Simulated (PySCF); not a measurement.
# GaS⁻ at other levels of theory, part 2 of 2

PySCF 2.14.0; each run moves one setting of the base script, with the edits that it forces. Earlier steps stand in the parts before.

### 6 Population analysis

Run 4 changes step after the SCF: mp2 → analyze.

File input.py:

```python
from pyscf import gto, scf

mol = gto.M(
    atom='Ga 0 0 0; S 0 0 2.175',
    basis='ano-rcc-vdzp',
    charge=-1,
    spin=0,
    symmetry=True,
    verbose=4,
)
mf = scf.RHF(mol)
mf = mf.sfx2c1e()
mf.kernel()
mf.analyze()
print('orbital energies (hartree):', mf.mo_energy[..., max(0, mol.nelec[1]-3):mol.nelec[0]+3].round(4))
```

On the command line:

```
$ OMP_NUM_THREADS=1 python input.py
```

What it wrote:

```text
PySCF version 2.14.0

[INPUT] verbose = 4
[INPUT] num. atoms = 2
[INPUT] num. electrons = 48
[INPUT] charge = -1
[INPUT] spin (= nelec alpha-beta = 2S) = 0
[INPUT] symmetry True subgroup None
[INPUT] Mole.unit = angstrom
[INPUT] Symbol           X                Y                Z      unit          X                Y                Z       unit  Magmom
[INPUT]  1 Ga     0.000000000000   0.000000000000   0.000000000000 AA    0.000000000000   0.000000000000   0.000000000000 Bohr   0.0
[INPUT]  2 S      0.000000000000   0.000000000000   2.175000000000 AA    0.000000000000   0.000000000000   4.110154320929 Bohr   0.0

nuclear repulsion = 120.676734076469
point group symmetry = Coov
symmetry origin: [0.         0.         1.39920147]
symmetry axis x: [1. 0. 0.]
symmetry axis y: [0. 1. 0.]
symmetry axis z: [0. 0. 1.]
num. orbitals of irrep A1 = 19
num. orbitals of irrep E1x = 10
num. orbitals of irrep E1y = 10
num. orbitals of irrep E2x = 3
num. orbitals of irrep E2y = 3
number of shells = 6
number of NR pGTOs = 204
number of NR cGTOs = 45
basis = ano-rcc-vdzp
ecp = {}

******** <class 'pyscf.x2c.sfx2c1e.sfX2C1eSymAdaptedRHF'> ********
method = sfX2C1eSymAdaptedRHF
initial guess = minao
damping factor = 0
level_shift factor = 0
DIIS = <class 'pyscf.scf.diis.CDIIS'>
diis_start_cycle = 1
diis_space = 8
diis_damp = 0
SCF conv_tol = 1e-09
SCF conv_tol_grad = None
SCF max_cycles = 50
direct_scf = True
direct_scf_tol = 1e-13

******** <class 'pyscf.x2c.sfx2c1e.SpinFreeX2CHelper'> ********
approx = 1e
xuncontract = 1
Freeze 0 electrons in irreps []
    48 free electrons in irreps A1 E1x E1y E2x E2y
Set gradient conv threshold to 3.16228e-05
Initial guess from minao.
init E= -2340.76101596331
HOMO (A1) = -0.211094021653354  LUMO (E1y) = 0.0379644940846573  gap/eV = 6.77723
cycle= 1 E= -2340.80418994629  delta_E= -0.0432  |g|= 0.453  |ddm|= 1.82
HOMO (E1y) = -0.00215769069951799  LUMO (E1y) = 0.249366353004567  gap/eV = 6.84432
cycle= 2 E= -2340.85359806957  delta_E= -0.0494  |g|= 0.37  |ddm|= 1.42
HOMO (A1) = -0.0862475814217363  LUMO (E1y) = 0.253656429874617  gap/eV = 9.24926
cycle= 3 E= -2340.90415507964  delta_E= -0.0506  |g|= 0.0391  |ddm|= 0.517
HOMO (A1) = -0.0969369883421618  LUMO (E1y) = 0.251569398415585  gap/eV = 9.48334
cycle= 4 E= -2340.90476043669  delta_E= -0.000605  |g|= 0.0219  |ddm|= 0.105
HOMO (A1) = -0.0974773845717909  LUMO (E1y) = 0.251875903536532  gap/eV = 9.50639
cycle= 5 E= -2340.90488819173  delta_E= -0.000128  |g|= 0.00377  |ddm|= 0.0461
HOMO (A1) = -0.096802830535696  LUMO (E1y) = 0.252028058294782  gap/eV = 9.49217
cycle= 6 E= -2340.90490310938  delta_E= -1.49e-05  |g|= 0.00126  |ddm|= 0.0209
HOMO (A1) = -0.0968685513628125  LUMO (E1y) = 0.251890400571603  gap/eV = 9.49021
cycle= 7 E= -2340.90490494298  delta_E= -1.83e-06  |g|= 0.000482  |ddm|= 0.00611
HOMO (A1) = -0.0967554324775364  LUMO (E1y) = 0.251949289317755  gap/eV = 9.48874
cycle= 8 E= -2340.90490531064  delta_E= -3.68e-07  |g|= 0.000131  |ddm|= 0.00312
HOMO (A1) = -0.0967261233187977  LUMO (E1y) = 0.251947268579007  gap/eV = 9.48789
cycle= 9 E= -2340.9049053388  delta_E= -2.82e-08  |g|= 1.99e-05  |ddm|= 0.000987
HOMO (A1) = -0.096724417536318  LUMO (E1y) = 0.251945707717488  gap/eV = 9.48780
cycle= 10 E= -2340.90490533914  delta_E= -3.34e-10  |g|= 3.02e-06  |ddm|= 6.7e-05
HOMO (A1) = -0.0967244581715216  LUMO (E1y) = 0.251945493338662  gap/eV = 9.48779
Extra cycle  E= -2340.90490533915  delta_E= -8.64e-12  |g|= 1.13e-06  |ddm|= 6.76e-06
converged SCF energy = -2340.90490533915
**** SCF Summaries ****
Total Energy =                       -2340.904905339146808
Nuclear Repulsion Energy =             120.676734076468975
One-electron Energy =                -3512.599258648095201
Two-electron Energy =                 1051.017619232479319
Two-electron Coulomb Energy =         1150.913826045375572
DFT Exchange-Correlation Energy =      -99.896206812896253
HOMO-LUMO gap [eV] =                     9.487792644118278
Wave-function symmetry id = 0
occupancy for each irrep:     A1  E1x  E1y  E2x  E2y
                              12    5    5    1    1
**** MO energy ****
MO #1 (A1 #1), energy= -383.480265865546 occ= 2
MO #2 (A1 #2), energy= -91.9759828752238 occ= 2
MO #3 (A1 #3), energy= -49.0707704135447 occ= 2
MO #4 (E1x #1), energy= -42.530363606706 occ= 2
MO #5 (E1y #1), energy= -42.530363606706 occ= 2
MO #6 (A1 #4), energy= -42.5284705341322 occ= 2
MO #7 (A1 #5), energy= -8.73608536150718 occ= 2
MO #8 (A1 #6), energy= -6.3678777141735 occ= 2
MO #9 (E1x #2), energy= -6.36639936673993 occ= 2
MO #10 (E1y #2), energy= -6.36639936673993 occ= 2
MO #11 (A1 #7), energy= -6.36555059456054 occ= 2
MO #12 (E1x #3), energy= -4.3143280271093 occ= 2
MO #13 (E1y #3), energy= -4.3143280271093 occ= 2
MO #14 (A1 #8), energy= -4.30927318742371 occ= 2
MO #15 (E2x #1), energy= -0.958477694220292 occ= 2
MO #16 (E2y #1), energy= -0.958477694220292 occ= 2
MO #17 (A1 #9), energy= -0.954370889694247 occ= 2
MO #18 (E1x #4), energy= -0.952434040543555 occ= 2
MO #19 (E1y #4), energy= -0.952434040543555 occ= 2
MO #20 (A1 #10), energy= -0.643178872161099 occ= 2
MO #21 (A1 #11), energy= -0.26958972613767 occ= 2
MO #22 (E1x #5), energy= -0.119930904216116 occ= 2
MO #23 (E1y #5), energy= -0.119930904216116 occ= 2
MO #24 (A1 #12), energy= -0.0967244581715216 occ= 2
MO #25 (E1x #6), energy= 0.251945493338662 occ= 0
MO #26 (E1y #6), energy= 0.251945493338662 occ= 0
MO #27 (A1 #13), energy= 0.354439766947916 occ= 0
MO #28 (A1 #14), energy= 0.548379504102057 occ= 0
MO #29 (E1x #7), energy= 0.618236336478792 occ= 0
MO #30 (E1y #7), energy= 0.618236336478792 occ= 0
MO #31 (A1 #15), energy= 0.624200639124958 occ= 0
MO #32 (A1 #16), energy= 0.739041568427905 occ= 0
MO #33 (E1x #8), energy= 0.819771828448766 occ= 0
MO #34 (E1y #8), energy= 0.819771828448766 occ= 0
MO #35 (E2x #2), energy= 0.87486851118073 occ= 0
MO #36 (E2y #2), energy= 0.87486851118073 occ= 0
MO #37 (E1x #9), energy= 0.917091062407453 occ= 0
MO #38 (E1y #9), energy= 0.917091062407453 occ= 0
MO #39 (A1 #17), energy= 1.1011279903888 occ= 0
MO #40 (A1 #18), energy= 1.27953047975336 occ= 0
MO #41 (E2x #3), energy= 2.44172366988719 occ= 0
MO #42 (E2y #3), energy= 2.44172366988719 occ= 0
MO #43 (E1x #10), energy= 2.65348693151648 occ= 0
MO #44 (E1y #10), energy= 2.65348693151648 occ= 0
MO #45 (A1 #19), energy= 3.09572635636069 occ= 0
 ** Mulliken pop on meta-lowdin orthogonal AOs  **
 ** Mulliken pop  **
pop of  0 Ga 1s           2.00000
pop of  0 Ga 2s           1.99998
pop of  0 Ga 3s           1.99943
pop of  0 Ga 4s           1.75247
pop of  0 Ga 5s           0.02123
pop of  0 Ga 2px          2.00000
pop of  0 Ga 2py          2.00000
pop of  0 Ga 2pz          2.00000
pop of  0 Ga 3px          1.99997
pop of  0 Ga 3py          1.99997
pop of  0 Ga 3pz          1.99999
pop of  0 Ga 4px          0.26276
pop of  0 Ga 4py          0.26276
pop of  0 Ga 4pz          0.86811
pop of  0 Ga 5px          0.00028
pop of  0 Ga 5py          0.00028
pop of  0 Ga 5pz          0.00497
pop of  0 Ga 3dxy         1.99999
pop of  0 Ga 3dyz         1.99989
pop of  0 Ga 3dz^2        1.99934
pop of  0 Ga 3dxz         1.99989
pop of  0 Ga 3dx2-y2      1.99999
pop of  0 Ga 4dxy         0.00000
pop of  0 Ga 4dyz         0.00090
pop of  0 Ga 4dz^2        0.00123
pop of  0 Ga 4dxz         0.00090
pop of  0 Ga 4dx2-y2      0.00000
pop of  1 S 1s            2.00000
pop of  1 S 2s            2.00000
pop of  1 S 3s            1.78460
pop of  1 S 4s            0.00709
pop of  1 S 2px           2.00000
pop of  1 S 2py           2.00000
pop of  1 S 2pz           1.99999
pop of  1 S 3px           1.71789
pop of  1 S 3py           1.71789
pop of  1 S 3pz           1.54987
pop of  1 S 4px           0.01563
pop of  1 S 4py           0.01563
pop of  1 S 4pz           0.00269
pop of  1 S 3dxy          0.00000
pop of  1 S 3dyz          0.00268
pop of  1 S 3dz^2         0.00900
pop of  1 S 3dxz          0.00268
pop of  1 S 3dx2-y2       0.00000
 ** Mulliken atomic charges  **
charge of    0Ga =     -0.17437
charge of    1S =     -0.82563
Dipole moment(X, Y, Z, Debye):  0.00000, -0.00000, -7.54062
orbital energies (hartree): [-0.1199 -0.1199 -0.0967  0.2519  0.2519  0.3544]
```

It took 3.8 s on 1 thread of Intel Xeon Platinum 8375C at 2.90GHz, shared host.

Result: E(SCF) = -2340.904905 Eh (no change), 10 cycles.

### 7 Revtpss (RKS)

Run 5 changes functional: none (Hartree–Fock) → revtpss; SCF type: RHF → RKS; step after the SCF: mp2 → analyze.

File input.py:

```python
from pyscf import gto, dft

mol = gto.M(
    atom='Ga 0 0 0; S 0 0 2.175',
    basis='ano-rcc-vdzp',
    charge=-1,
    spin=0,
    symmetry=True,
    verbose=4,
)
mf = dft.RKS(mol, xc='revtpss')
mf = mf.sfx2c1e()
mf.kernel()
mf.analyze()
print('orbital energies (hartree):', mf.mo_energy[..., max(0, mol.nelec[1]-3):mol.nelec[0]+3].round(4))
```

On the command line:

```
$ OMP_NUM_THREADS=1 python input.py
```

What it wrote:

```text
PySCF version 2.14.0

[INPUT] verbose = 4
[INPUT] num. atoms = 2
[INPUT] num. electrons = 48
[INPUT] charge = -1
[INPUT] spin (= nelec alpha-beta = 2S) = 0
[INPUT] symmetry True subgroup None
[INPUT] Mole.unit = angstrom
[INPUT] Symbol           X                Y                Z      unit          X                Y                Z       unit  Magmom
[INPUT]  1 Ga     0.000000000000   0.000000000000   0.000000000000 AA    0.000000000000   0.000000000000   0.000000000000 Bohr   0.0
[INPUT]  2 S      0.000000000000   0.000000000000   2.175000000000 AA    0.000000000000   0.000000000000   4.110154320929 Bohr   0.0

nuclear repulsion = 120.676734076469
point group symmetry = Coov
symmetry origin: [0.         0.         1.39920147]
symmetry axis x: [1. 0. 0.]
symmetry axis y: [0. 1. 0.]
symmetry axis z: [0. 0. 1.]
num. orbitals of irrep A1 = 19
num. orbitals of irrep E1x = 10
num. orbitals of irrep E1y = 10
num. orbitals of irrep E2x = 3
num. orbitals of irrep E2y = 3
number of shells = 6
number of NR pGTOs = 204
number of NR cGTOs = 45
basis = ano-rcc-vdzp
ecp = {}

******** <class 'pyscf.x2c.sfx2c1e.sfX2C1eSymAdaptedRKS'> ********
method = sfX2C1eSymAdaptedRKS
initial guess = minao
damping factor = 0
level_shift factor = 0
DIIS = <class 'pyscf.scf.diis.CDIIS'>
diis_start_cycle = 1
diis_space = 8
diis_damp = 0
SCF conv_tol = 1e-09
SCF conv_tol_grad = None
SCF max_cycles = 50
direct_scf = True
direct_scf_tol = 1e-13
XC library pyscf.dft.libxc version 7.0.0
    S. Lehtola, C. Steigemann, M. J.T. Oliveira, and M. A.L. Marques.,  SoftwareX 7, 1–5 (2018)
XC functionals = revtpss
    J. P. Perdew, A. Ruzsinszky, G. I. Csonka, L. A. Constantin, and J. Sun.,  Phys. Rev. Lett. 103, 026403 (2009)
    J. P. Perdew, A. Ruzsinszky, G. I. Csonka, L. A. Constantin, and J. Sun.,  Phys. Rev. Lett. 106, 179902 (2011)
    J. P. Perdew, A. Ruzsinszky, G. I. Csonka, L. A. Constantin, and J. Sun.,  Phys. Rev. Lett. 103, 026403 (2009)
    J. P. Perdew, A. Ruzsinszky, G. I. Csonka, L. A. Constantin, and J. Sun.,  Phys. Rev. Lett. 106, 179902 (2011)
radial grids:
    Treutler-Ahlrichs [JCP 102, 346 (1995); DOI:10.1063/1.469408] (M4) radial grids

becke partition: Becke, JCP 88, 2547 (1988); DOI:10.1063/1.454033
pruning grids: <function nwchem_prune>
grids dens level: 3
symmetrized grids: True
atomic radii adjust function: <function treutler_atomic_radii_adjust>
small_rho_cutoff = 0

******** <class 'pyscf.x2c.sfx2c1e.SpinFreeX2CHelper'> ********
approx = 1e
xuncontract = 1
Freeze 0 electrons in irreps []
    48 free electrons in irreps A1 E1x E1y E2x E2y
Set gradient conv threshold to 3.16228e-05
Initial guess from minao.
tot grids = 39784
init E= -2342.57051577433
HOMO (A1) = -0.222805462205768  LUMO (E1y) = -0.071502207554925  gap/eV = 4.11717
cycle= 1 E= -2342.45337609318  delta_E= 0.117  |g|= 0.651  |ddm|= 1.71
HOMO (A1) = 0.110524044040764  LUMO (E1y) = 0.21841417334122  gap/eV = 2.93584
cycle= 2 E= -2340.37230031206  delta_E= 2.08  |g|= 2.04  |ddm|= 4.12
HOMO (A1) = 0.0483417427080748  LUMO (E1y) = 0.171399696848022  gap/eV = 3.34858
cycle= 3 E= -2342.56924997892  delta_E= -2.2  |g|= 0.246  |ddm|= 4.02
HOMO (A1) = 0.019174042777923  LUMO (E1y) = 0.135676401587569  gap/eV = 3.17019
cycle= 4 E= -2342.58986742041  delta_E= -0.0206  |g|= 0.177  |ddm|= 0.942
HOMO (A1) = 0.0132803256310368  LUMO (E1y) = 0.132865193918688  gap/eV = 3.25407
cycle= 5 E= -2342.60222560757  delta_E= -0.0124  |g|= 0.0404  |ddm|= 0.195
HOMO (A1) = 0.0171421011516828  LUMO (E1y) = 0.136128189992978  gap/eV = 3.23778
cycle= 6 E= -2342.602757242  delta_E= -0.000532  |g|= 0.0212  |ddm|= 0.061
HOMO (A1) = 0.0164322367564909  LUMO (E1y) = 0.13581716121303  gap/eV = 3.24863
cycle= 7 E= -2342.60291452157  delta_E= -0.000157  |g|= 0.0101  |ddm|= 0.0238
HOMO (A1) = 0.0161714403380846  LUMO (E1y) = 0.135920516891014  gap/eV = 3.25854
cycle= 8 E= -2342.6029607823  delta_E= -4.63e-05  |g|= 0.000742  |ddm|= 0.0168
HOMO (A1) = 0.0161298943428778  LUMO (E1y) = 0.135900530678638  gap/eV = 3.25913
cycle= 9 E= -2342.60296101564  delta_E= -2.33e-07  |g|= 3.71e-05  |ddm|= 0.00115
HOMO (A1) = 0.0161275847052131  LUMO (E1y) = 0.13590060367479  gap/eV = 3.25919
cycle= 10 E= -2342.60296101624  delta_E= -5.99e-10  |g|= 5.49e-06  |ddm|= 7.36e-05
HOMO (A1) = 0.0161270792916803  LUMO (E1y) = 0.135900039786614  gap/eV = 3.25919
Extra cycle  E= -2342.60296101624  delta_E= 4.09e-12  |g|= 8.41e-06  |ddm|= 1.16e-05
converged SCF energy = -2342.60296101624
**** SCF Summaries ****
Total Energy =                       -2342.602961016238169
Nuclear Repulsion Energy =             120.676734076468975
One-electron Energy =                -3512.348916599180484
Two-electron Energy =                 1049.069221506473241
Two-electron Coulomb Energy =         1150.561171947267667
DFT Exchange-Correlation Energy =     -101.491950440794483
HOMO-LUMO gap [eV] =                     3.259188262785848
Wave-function symmetry id = 0
occupancy for each irrep:     A1  E1x  E1y  E2x  E2y
                              12    5    5    1    1
**** MO energy ****
MO #1 (A1 #1), energy= -376.005225339791 occ= 2
MO #2 (A1 #2), energy= -88.4132584800266 occ= 2
MO #3 (A1 #3), energy= -46.2395565834606 occ= 2
MO #4 (E1x #1), energy= -40.1371727264879 occ= 2
MO #5 (E1y #1), energy= -40.1371727264879 occ= 2
MO #6 (A1 #4), energy= -40.1346267554793 occ= 2
MO #7 (A1 #5), energy= -7.53359946518653 occ= 2
MO #8 (A1 #6), energy= -5.444641325831 occ= 2
MO #9 (E1x #2), energy= -5.44416549979593 occ= 2
MO #10 (E1y #2), energy= -5.44416549979593 occ= 2
MO #11 (A1 #7), energy= -5.22087125276477 occ= 2
MO #12 (E1x #3), energy= -3.38548969991232 occ= 2
MO #13 (E1y #3), energy= -3.38548969991232 occ= 2
MO #14 (A1 #8), energy= -3.37832885907084 occ= 2
MO #15 (A1 #9), energy= -0.443083208459665 occ= 2
MO #16 (E2x #1), energy= -0.436849119942798 occ= 2
MO #17 (E2y #1), energy= -0.436849119942798 occ= 2
MO #18 (E1x #4), energy= -0.431961283127453 occ= 2
MO #19 (E1y #4), energy= -0.431961283127453 occ= 2
MO #20 (A1 #10), energy= -0.367415004083247 occ= 2
MO #21 (A1 #11), energy= -0.120591804894761 occ= 2
MO #22 (E1x #5), energy= -5.13412698546212e-05 occ= 2
MO #23 (E1y #5), energy= -5.13412698546212e-05 occ= 2
MO #24 (A1 #12), energy= 0.0161270792916803 occ= 2
MO #25 (E1x #6), energy= 0.135900039786614 occ= 0
MO #26 (E1y #6), energy= 0.135900039786614 occ= 0
MO #27 (A1 #13), energy= 0.233811728307786 occ= 0
MO #28 (A1 #14), energy= 0.388554507616985 occ= 0
MO #29 (E1x #7), energy= 0.447506321263556 occ= 0
MO #30 (E1y #7), energy= 0.447506321263556 occ= 0
MO #31 (A1 #15), energy= 0.454028161253481 occ= 0
MO #32 (A1 #16), energy= 0.527192098438246 occ= 0
MO #33 (E1x #8), energy= 0.606264019134758 occ= 0
MO #34 (E1y #8), energy= 0.606264019134758 occ= 0
MO #35 (E2x #2), energy= 0.619012407349767 occ= 0
MO #36 (E2y #2), energy= 0.619012407349767 occ= 0
MO #37 (E1x #9), energy= 0.657668902447736 occ= 0
MO #38 (E1y #9), energy= 0.657668902447736 occ= 0
MO #39 (A1 #17), energy= 0.856918464819551 occ= 0
MO #40 (A1 #18), energy= 0.995724351813573 occ= 0
MO #41 (E2x #3), energy= 2.00953674625618 occ= 0
MO #42 (E2y #3), energy= 2.00953674625618 occ= 0
MO #43 (E1x #10), energy= 2.1991515267856 occ= 0
MO #44 (E1y #10), energy= 2.1991515267856 occ= 0
MO #45 (A1 #19), energy= 2.60396651237678 occ= 0
 ** Mulliken pop on meta-lowdin orthogonal AOs  **
 ** Mulliken pop  **
pop of  0 Ga 1s           2.00000
pop of  0 Ga 2s           1.99998
pop of  0 Ga 3s           1.99954
pop of  0 Ga 4s           1.81606
pop of  0 Ga 5s           0.01840
pop of  0 Ga 2px          2.00000
pop of  0 Ga 2py          2.00000
pop of  0 Ga 2pz          2.00000
pop of  0 Ga 3px          1.99994
pop of  0 Ga 3py          1.99994
pop of  0 Ga 3pz          1.99996
pop of  0 Ga 4px          0.34227
pop of  0 Ga 4py          0.34227
pop of  0 Ga 4pz          0.80240
pop of  0 Ga 5px          0.00010
pop of  0 Ga 5py          0.00010
pop of  0 Ga 5pz          0.00493
pop of  0 Ga 3dxy         1.99989
pop of  0 Ga 3dyz         1.99919
pop of  0 Ga 3dz^2        1.99644
pop of  0 Ga 3dxz         1.99919
pop of  0 Ga 3dx2-y2      1.99989
pop of  0 Ga 4dxy         0.00009
pop of  0 Ga 4dyz         0.00071
pop of  0 Ga 4dz^2        0.00082
pop of  0 Ga 4dxz         0.00071
pop of  0 Ga 4dx2-y2      0.00009
pop of  1 S 1s            2.00000
pop of  1 S 2s            1.99991
pop of  1 S 3s            1.80542
pop of  1 S 4s            0.00765
pop of  1 S 2px           1.99991
pop of  1 S 2py           1.99991
pop of  1 S 2pz           1.99991
pop of  1 S 3px           1.64849
pop of  1 S 3py           1.64849
pop of  1 S 3pz           1.53942
pop of  1 S 4px           0.00721
pop of  1 S 4py           0.00721
pop of  1 S 4pz           0.00209
pop of  1 S 3dxy          0.00003
pop of  1 S 3dyz          0.00217
pop of  1 S 3dz^2         0.00706
pop of  1 S 3dxz          0.00217
pop of  1 S 3dx2-y2       0.00003
 ** Mulliken atomic charges  **
charge of    0Ga =     -0.32291
charge of    1S =     -0.67709
Dipole moment(X, Y, Z, Debye):  0.00000, -0.00000, -6.60042
orbital energies (hartree): [-1.000e-04 -1.000e-04  1.610e-02  1.359e-01  1.359e-01  2.338e-01]
```

It took 6.1 s on 1 thread of Intel Xeon Platinum 8375C at 2.90GHz, shared host; peak memory 0.21 GiB.

This run: E(SCF) = -2342.602961 Eh, 10 cycles.

### 8 Comparison

What follows sums up all 2 parts.

| run | E(SCF) (hartree) | from base (eV) | cycles | gap (eV) | after the SCF |
| --- | --- | --- | --- | --- | --- |
| base | -2340.904905 | 0 | 10 | 9.49 | MP2 correlation -10.536 eV, core frozen |
| SCF alone | -2340.904905 | 0.0000 | 10 | 9.49 | n/a |
| MP2 | -2340.904905 | 0.0000 | 10 | 9.49 | MP2 correlation -12.757 eV |
| gradient | -2340.904905 | 0.0000 | 10 | 9.49 | n/a |
| population analysis | -2340.904905 | 0.0000 | 10 | 9.49 | n/a |
| revtpss (RKS) | -2342.602961 | not comparable | 10 | 3.26 | n/a |

Wall time on 1 thread of Intel Xeon Platinum 8375C at 2.90GHz, shared host, start-up included: base 3.9 s; SCF alone 3.9 s; MP2 3.6 s; gradient 22 s; population analysis 3.8 s; revtpss (RKS) 6.1 s.

In words: Total energies of different functionals can't be compared with each other; differences within one functional can. The dearest run is “gradient”, at 22 s against 3.9 s.
